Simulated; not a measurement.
# Sb²⁺ in [Kr] 4d10 5s2 5p1: an all-electron calculation

Aim: the levels, the sizes of the orbitals and the parts of the energy of the antimony ion Sb2+.

Program: a radial shooting solver on a logarithmic mesh, Libxc functionals. Level of theory: scalar-relativistic Kohn-Sham, B86b exchange with PBE correlation, spin-unpolarised, spherical densities, point nucleus. These are calculated values, not measurements, unless marked.

## (1) Starting point

```
element       : antimony (Z = 51)
charge        : +2
electrons     : 49
configuration : [Kr] 4d10 5s2 5p1
```

Outer shells as boxes (Hund's rule):

Sb²⁺
```
[Kr] core
4d [↑↓][↑↓][↑↓][↑↓][↑↓]
5s [↑↓]
5p [↑ ][  ][  ]
```

## (2) Self-consistent calculation

Input:

```text
Z 51
configuration [Kr] 4d10 5s2 5p1 6s0 4f0
relativity scalar-relativistic
functional b86_mgc,pbe
spin unpolarised
nucleus point
c 137.035999084
```

The run is started by

```sh
python run_ks.py task.json out
```

The same process makes all the runs of this session.

**Question.** What will this run give?

The runs gave:

| quantity | value |
| --- | --- |
| total energy | -6481.28575 hartree |
| exchange-correlation share of it | 2.63 % |
| −T/E | 1.0459 |
| highest occupied level | 5p, -20.114 eV |
| most extended occupied level | 5p, <r> = 2.49 bohr |
| radius at density 0.001 e/bohr³ | 3.88 bohr |
| maxima of the radial density | 4 |
| ionisation energy, NIST | 25.324 (exp.) eV |

5 principal shells are occupied and 4 maxima appear in the radial density; where shells overlap, one shows as a shoulder or not at all. −T/E is 1.046: with relativity the kinetic term as defined here no longer equals −E. The top level binds by 20.114 eV, 79 % of the NIST ionisation energy of 25.324 eV; the potential of a semilocal functional falls off too fast, so its top eigenvalue is too shallow. Spin polarisation and multiplet splitting are left out. Spin-orbit splitting is averaged out at the scalar-relativistic level.

**Sources of the measured values.**

NIST reports: ionisation energy of Sb²⁺ 25.3235 eV.

Run time: the run behind this needed 0.15 s (wall time) on one thread (processor not recorded).
